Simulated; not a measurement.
# CH6SSi2: one molecule under many settings

Aim: run CH6SSi2 under a spread of inputs, and see what each costs and gives.

The runs use an electronic-structure code, Gaussian basis; the settings change from run to run.

**1. The relaxed structure**

An earlier PBE0-D4 in a triple-zeta def2 set relaxation fixed the geometry.

SMILES `C1[SiH2][SiH2]S1`, 10 atoms, charge 0, spin multiplicity 1.

Atoms are counted from 1 here; the program's logs count them from 0.

Bond lengths: C1–Si2 1.899 Å, C1–S4 1.842 Å, C1–H5 1.091 Å, C1–H6 1.091 Å, Si2–Si3 2.320 Å, Si2–H7 1.487 Å, Si2–H8 1.490 Å, Si3–S4 2.160 Å, Si3–H9 1.490 Å, Si3–H10 1.487 Å. Angles: Si2–C1–S4 100.0°, Si2–C1–H5 113.5°, Si2–C1–H6 115.1°, S4–C1–H5 109.8°, S4–C1–H6 109.3°, H5–C1–H6 108.8°, C1–Si2–Si3 84.4°, C1–Si2–H7 110.3°, C1–Si2–H8 116.0°, Si3–Si2–H7 111.7°, Si3–Si2–H8 123.6°, H7–Si2–H8 108.7°, Si2–Si3–S4 79.4°, Si2–Si3–H9 118.5°, Si2–Si3–H10 121.5°, S4–Si3–H9 113.8°, S4–Si3–H10 113.2°, H9–Si3–H10 107.8° and more.

**2. revPBE0/def2-TZVP**

This run has multiplicity 3, atoms shaken by 0.03 Å, D3(BJ) with three-body dispersion.

Contents of in.yaml:

```yaml
crystal:
  periodic: [false, false, false]
  atoms:
    - {symbol: C, position_ang: [-0.558602, 1.248065, 0.022412]}
    - {symbol: Si, position_ang: [-0.851438, -0.521348, -0.483350]}
    - {symbol: Si, position_ang: [1.334962, -0.874011, 0.286127]}
    - {symbol: S, position_ang: [0.812564, 1.063490, 1.277288]}
    - {symbol: H, position_ang: [-0.348022, 1.996615, -0.713003]}
    - {symbol: H, position_ang: [-1.454385, 1.722741, 0.592700]}
    - {symbol: H, position_ang: [-1.807984, -1.209653, 0.390623]}
    - {symbol: H, position_ang: [-1.169729, -0.620801, -1.965265]}
    - {symbol: H, position_ang: [2.456116, -0.755655, -0.687149]}
    - {symbol: H, position_ang: [1.635752, -1.921403, 1.233118]}
basis:
  gaussian: {orbitals: def2-TZVP}
magnetization: {spin_polarized: true, initial_magnetization: 2}
hamiltonian: {xc: {name: revPBE0}, dispersion: d3bjatm}
output: {forces: true}
```

Started as:

```sh
$ dft run in.yaml --threads 2 --pin off --events-out ev --progress --plain --max-ram 4352MiB
```

The log of the run:

```text
Functional definition: revPBE0
  name "revPBE0"
  cite "Zhang & Yang, Phys. Rev. Lett. 80, 890 (1998) doi:10.1103/PhysRevLett.80.890"
  cite "Adamo & Barone, J. Chem. Phys. 110, 6158 (1999) doi:10.1063/1.478522"
  cite "Perdew, Burke & Ernzerhof, Phys. Rev. Lett. 77, 3865 (1996) doi:10.1103/PhysRevLett.77.3865"
  parameter a = 0.25
  parameter kappa = 1.245
  parameter beta = 0.06672455060314922
  exchange = (1 - a)*pbe_x(kappa = kappa, mu = beta*pi^2/3) + a*exact_x
  correlation = pbe_c(beta = beta)
1251 factors; their error is unknown
mean field evaluation 1: about -27711.2482 eV, gradient 3.5e1 eV
mean field evaluation 2: about -27693.2540 eV, gradient 6.0e1 eV
mean field evaluation 4: about -27716.8777 eV, gradient 6.2e0 eV
mean field evaluation 8: about -27717.1447 eV, gradient 2.8e-1 eV
mean field evaluation 16: about -27717.2392 eV, gradient 3.0e-2 eV
mean field evaluation 32: about -27717.2395 eV, gradient 4.6e-5 eV
mean field -27717.23947629 eV, -1018.5897633340 hartree, gradient 8.2e-6 eV, S^2 2.009246; 7 other end points of the search recorded, 0 dependent functions left out
the calculation of the forces begins
reference -27717.23952207 eV, -1018.5897650163 hartree; 29, 27 occupied and 149, 151 virtual orbitals, 1251 factors
Total energy: -27717.84753966 eV, -1018.6121092508 hartree
Atom 0 at    -0.558602     1.248065     0.022412 Å, force    -2.461803     0.869825     1.425105 eV/Å
Atom 1 at    -0.851438    -0.521348    -0.483350 Å, force     0.194167    -0.874286    -1.521503 eV/Å
Atom 2 at     1.334962    -0.874011     0.286127 Å, force    -0.487532    -0.442335    -1.246311 eV/Å
Atom 3 at     0.812564     1.063490     1.277288 Å, force     0.712206     1.200460     1.389251 eV/Å
Atom 4 at    -0.348022     1.996615    -0.713003 Å, force     0.564122     0.385149    -0.832808 eV/Å
Atom 5 at    -1.454385     1.722741     0.592700 Å, force     1.412464    -0.727459    -0.592066 eV/Å
Atom 6 at    -1.807984    -1.209653     0.390623 Å, force    -0.288330    -0.041765     0.146877 eV/Å
Atom 7 at    -1.169729    -0.620801    -1.965265 Å, force     0.048807    -0.057586     0.574626 eV/Å
Atom 8 at     2.456116    -0.755655    -0.687149 Å, force    -0.003767     0.116830    -0.024488 eV/Å
Atom 9 at     1.635752    -1.921403     1.233118 Å, force     0.309666    -0.428831     0.681317 eV/Å
Dipole moment:     0.095385     0.217973     0.046893 e Å
```

Wall time 15 s (2 threads of AMD EPYC 9B45, shared host); peak memory 0.83 GiB.

Largest force 2.975 eV/Å, dipole 1.16 D, ⟨S²⟩ 2.009.

**3. RPA/def2-mTZVPP**

Contents of in.yaml:

```yaml
crystal:
  periodic: [false, false, false]
  atoms:
    - {symbol: C, position_ang: [-0.576707, 1.262134, 0.093251]}
    - {symbol: Si, position_ang: [-0.831310, -0.520086, -0.510280]}
    - {symbol: Si, position_ang: [1.324299, -0.855283, 0.279612]}
    - {symbol: S, position_ang: [0.830541, 1.008261, 1.253902]}
    - {symbol: H, position_ang: [-0.282671, 1.951333, -0.699479]}
    - {symbol: H, position_ang: [-1.419630, 1.691401, 0.636377]}
    - {symbol: H, position_ang: [-1.839852, -1.211985, 0.336059]}
    - {symbol: H, position_ang: [-1.218813, -0.677177, -1.940562]}
    - {symbol: H, position_ang: [2.458209, -0.749715, -0.680601]}
    - {symbol: H, position_ang: [1.639035, -1.950183, 1.234624]}
basis:
  gaussian: {orbitals: def2-mTZVPP}
hamiltonian: {xc: {name: PBE}}
correlation: {method: rpa}
```

The command is unchanged.

The log of the run:

```text
Functional definition: PBE
  name "PBE"
  cite "Perdew, Burke & Ernzerhof, Phys. Rev. Lett. 77, 3865 (1996) doi:10.1103/PhysRevLett.77.3865"
  parent pbe
  parameter kappa = 0.804
  parameter beta = 0.06672455060314922
  exchange = pbe_x(kappa = kappa, mu = beta*pi^2/3)
  correlation = pbe_c(beta = beta)
1214 factors; integrals over basis functions are off by at most 9.8e-4 eV
mean field evaluation 1: about -27704.8992 eV, gradient 5.4e1 eV
mean field evaluation 2: about -27704.8978 eV, gradient 5.4e1 eV
mean field evaluation 4: about -27711.4157 eV, gradient 1.3e1 eV
mean field evaluation 8: about -27711.9412 eV, gradient 3.4e-1 eV
mean field evaluation 16: about -27711.9417 eV, gradient 8.8e-5 eV
mean field -27711.94173832 eV, -1018.3950750546 hartree, gradient 1.8e-6 eV, S^2 0.000000; 0 other end points of the search recorded, 0 dependent functions left out
16 core orbitals not correlated: weight in the atoms' cores, before any rotation towards them, 1.000 or more for the frozen orbitals, at most 0.000 for the correlated occupied ones
reference -27667.00480646 eV, -1016.7436732679 hartree; 12, 12 occupied and 102, 102 virtual orbitals, 1214 factors
Total energy: -27691.14586607 eV, -1017.6308408454 hartree
```

Wall time 1.4 s (2 threads of AMD EPYC 9B45, shared host).

**4. B97/x2c-TZVPPall**

This run has a grid of angular degree 11, high accuracy, the search for lower states set to light.

Changes to in.yaml since step 3:

```diff
@@ -14,4 +14,6 @@
 basis:
-  gaussian: {orbitals: def2-mTZVPP}
-hamiltonian: {xc: {name: PBE}}
-correlation: {method: rpa}
+  gaussian: {orbitals: x2c-TZVPPall, final_grid: {core_spheres: 5, valence_spheres: 4, degree: 11}}
+hamiltonian: {xc: {name: B97}}
+accuracy: high
+scf: {lower_state_search: light}
+output: {forces: true}
```

The command is unchanged.

The log of the run:

```text
Functional definition: B97
  name "B97"
  cite "Becke, J. Chem. Phys. 107, 8554 (1997) doi:10.1063/1.475007"
  parameter cx = 0.1943
  parameter cx0 = 0.8094
  parameter cx1 = 0.5073
  parameter cx2 = 0.7481
  parameter css0 = 0.1737
  parameter css1 = 2.3487
  parameter css2 = -2.4868
  parameter cos0 = 0.9454
  parameter cos1 = 0.7471
  parameter cos2 = -4.5961
  exchange = spin_sum(e_x_unif_s*poly(b97_u_x, cx0, cx1, cx2)) + cx*exact_x
  correlation = spin_sum(e_c_pw_same_spin*poly(b97_u_same, css0, css1, css2))
      + integral(e_c_pw_opposite_spin*poly(b97_u_opposite, cos0, cos1, cos2))
4167 factors; integrals over basis functions are off by at most 3.1e-8 eV
mean field evaluation 1: about -27781.1987 eV, gradient 4.6e1 eV
mean field evaluation 2: about -27774.8665 eV, gradient 6.4e1 eV
mean field evaluation 4: about -27786.1155 eV, gradient 2.3e0 eV
mean field evaluation 8: about -27786.2812 eV, gradient 4.8e-1 eV
mean field evaluation 16: about -27786.2818 eV, gradient 1.5e-4 eV
mean field -27786.28177667 eV, -1021.1270210745 hartree, gradient 1.8e-8 eV, S^2 0.000000; 0 other end points of the search recorded, 0 dependent functions left out
the calculation of the forces begins
reference -27786.28178194 eV, -1021.1270212680 hartree; 28, 28 occupied and 213, 213 virtual orbitals, 4167 factors
Total energy: -27786.28178194 eV, -1021.1270212680 hartree
Relativity: scalar
Atom 0 at    -0.576707     1.262134     0.093251 Å, force    -0.274688     0.207277    -0.106167 eV/Å
Atom 1 at    -0.831310    -0.520086    -0.510280 Å, force    -0.131469    -0.182854    -0.103734 eV/Å
Atom 2 at     1.324299    -0.855283     0.279612 Å, force     0.113983    -0.197370    -0.022951 eV/Å
Atom 3 at     0.830541     1.008261     1.253902 Å, force     0.254216     0.192090     0.308930 eV/Å
Atom 4 at    -0.282671     1.951333    -0.699479 Å, force     0.010465     0.008049    -0.019847 eV/Å
Atom 5 at    -1.419630     1.691401     0.636377 Å, force     0.007589    -0.000831     0.019886 eV/Å
Atom 6 at    -1.839852    -1.211985     0.336059 Å, force     0.009147     0.015293    -0.055696 eV/Å
Atom 7 at    -1.218813    -0.677177    -1.940562 Å, force    -0.004248    -0.021090     0.000065 eV/Å
Atom 8 at     2.458209    -0.749715    -0.680601 Å, force     0.000429    -0.020248    -0.001478 eV/Å
Atom 9 at     1.639035    -1.950183     1.234624 Å, force     0.014574    -0.000314    -0.019009 eV/Å
Dipole moment:    -0.167570    -0.057919    -0.226437 e Å
```

It took 11 s on 2 threads of AMD EPYC 9B45, shared host; peak memory 1.6 GiB.

Largest force 0.444 eV/Å, dipole 1.38 D.

**5. HF/def2-TZVPP**

Changes to in.yaml since step 4:

```diff
@@ -14,6 +14,3 @@
 basis:
-  gaussian: {orbitals: x2c-TZVPPall, final_grid: {core_spheres: 5, valence_spheres: 4, degree: 11}}
-hamiltonian: {xc: {name: B97}}
-accuracy: high
-scf: {lower_state_search: light}
-output: {forces: true}
+  gaussian: {orbitals: def2-TZVPP}
+hamiltonian: {xc: {name: HF}}
```

The command is unchanged.

The log of the run:

```text
Functional definition: HF
  name "HF"
  cite "Fock, Z. Phys. 61, 126 (1930) doi:10.1007/BF01340294"
  parent pbe
  exchange = exact_x
  correlation = 0
1614 factors; their error is unknown
mean field evaluation 1: about -27666.5273 eV, gradient 2.3e1 eV
mean field evaluation 2: about -27668.2728 eV, gradient 9.3e0 eV
mean field evaluation 4: about -27668.5885 eV, gradient 5.8e-1 eV
mean field evaluation 8: about -27668.8630 eV, gradient 3.4e-1 eV
mean field -27668.86306557 eV, -1016.8119630306 hartree, gradient 1.5e-5 eV, S^2 0.000000; 0 other end points of the search recorded, 0 dependent functions left out
reference -27668.86306557 eV, -1016.8119630306 hartree; 28, 28 occupied and 213, 213 virtual orbitals, 1614 factors
Total energy: -27668.86306557 eV, -1016.8119630306 hartree
```

Run time: 1.1 s. Hardware: 2 threads of AMD EPYC 9B45, shared host.

**6. HF/aug-pcseg-2**

This run has charge -1, multiplicity 2, atoms shaken by 0.03 Å, a point charge of 0.50 e beside it.

Contents of in.yaml:

```yaml
crystal:
  periodic: [false, false, false]
  atoms:
    - {symbol: C, position_ang: [-0.578514, 1.286122, 0.099040]}
    - {symbol: Si, position_ang: [-0.844984, -0.547373, -0.499935]}
    - {symbol: Si, position_ang: [1.330943, -0.815120, 0.279382]}
    - {symbol: S, position_ang: [0.797796, 0.978940, 1.204341]}
    - {symbol: H, position_ang: [-0.294557, 1.969567, -0.691856]}
    - {symbol: H, position_ang: [-1.477034, 1.732079, 0.600297]}
    - {symbol: H, position_ang: [-1.867193, -1.244406, 0.362472]}
    - {symbol: H, position_ang: [-1.208308, -0.684136, -1.966037]}
    - {symbol: H, position_ang: [2.513648, -0.793820, -0.686138]}
    - {symbol: H, position_ang: [1.664683, -1.966073, 1.309331]}
basis:
  gaussian: {orbitals: aug-pcseg-2, point_charges: [{charge: 0.50, position_ang: [6.229, -0.797, 0.930]}]}
total_charge: -1
magnetization: {spin_polarized: true, initial_magnetization: 1}
hamiltonian: {xc: {name: HF}}
output: {forces: true}
```

The command is unchanged.

The log of the run:

```text
Functional definition: HF
  name "HF"
  cite "Fock, Z. Phys. 61, 126 (1930) doi:10.1007/BF01340294"
  parent pbe
  exchange = exact_x
  correlation = 0
1843 factors; their error is unknown
mean field evaluation 1: about -27666.9758 eV, gradient 1.7e1 eV
mean field evaluation 2: about -27669.5388 eV, gradient 7.1e0 eV
mean field evaluation 4: about -27669.9094 eV, gradient 5.1e-1 eV
mean field evaluation 8: about -27670.5189 eV, gradient 4.0e-1 eV
a density is far from that of the atoms, so the factors are made again for it
2164 factors; integrals over basis functions are off by at most 7.8e-4 eV
mean field evaluation 16: about -27670.5204 eV, gradient 1.3e-3 eV
mean field -27670.52041419 eV, -1016.8728694692 hartree, gradient 2.5e-5 eV, S^2 0.750036; 0 other end points of the search recorded, 0 dependent functions left out
the calculation of the forces begins
reference -27670.52041419 eV, -1016.8728694692 hartree; 29, 28 occupied and 305, 306 virtual orbitals, 2164 factors
Total energy: -27670.52041419 eV, -1016.8728694692 hartree
Atom 0 at    -0.578514     1.286122     0.099040 Å, force    -1.970776    -0.176895    -0.591548 eV/Å
Atom 1 at    -0.844984    -0.547373    -0.499935 Å, force    -0.379887     0.324624    -0.438045 eV/Å
Atom 2 at     1.330943    -0.815120     0.279382 Å, force     1.594948    -2.340313     0.037015 eV/Å
Atom 3 at     0.797796     0.978940     1.204341 Å, force     0.626398     1.402890     1.503821 eV/Å
Atom 4 at    -0.294557     1.969567    -0.691856 Å, force     0.020212    -0.137768     0.020043 eV/Å
Atom 5 at    -1.477034     1.732079     0.600297 Å, force     1.197594    -0.551102    -0.265052 eV/Å
Atom 6 at    -1.867193    -1.244406     0.362472 Å, force     0.327898     0.273447    -0.384180 eV/Å
Atom 7 at    -1.208308    -0.684136    -1.966037 Å, force     0.026553     0.001002     0.638192 eV/Å
Atom 8 at     2.513648    -0.793820    -0.686138 Å, force    -0.804666     0.060115     0.539415 eV/Å
Atom 9 at     1.664683    -1.966073     1.309331 Å, force    -0.213150     1.178993    -1.050655 eV/Å
Dipole moment:    -5.252705     0.905262    -0.948228 e Å
```

Run time: 15 s. Hardware: 2 threads of AMD EPYC 9B45, shared host; peak memory 1.7 GiB.

Largest force 2.832 eV/Å, ⟨S²⟩ 0.750.

(Continued in part 2 of 2.)
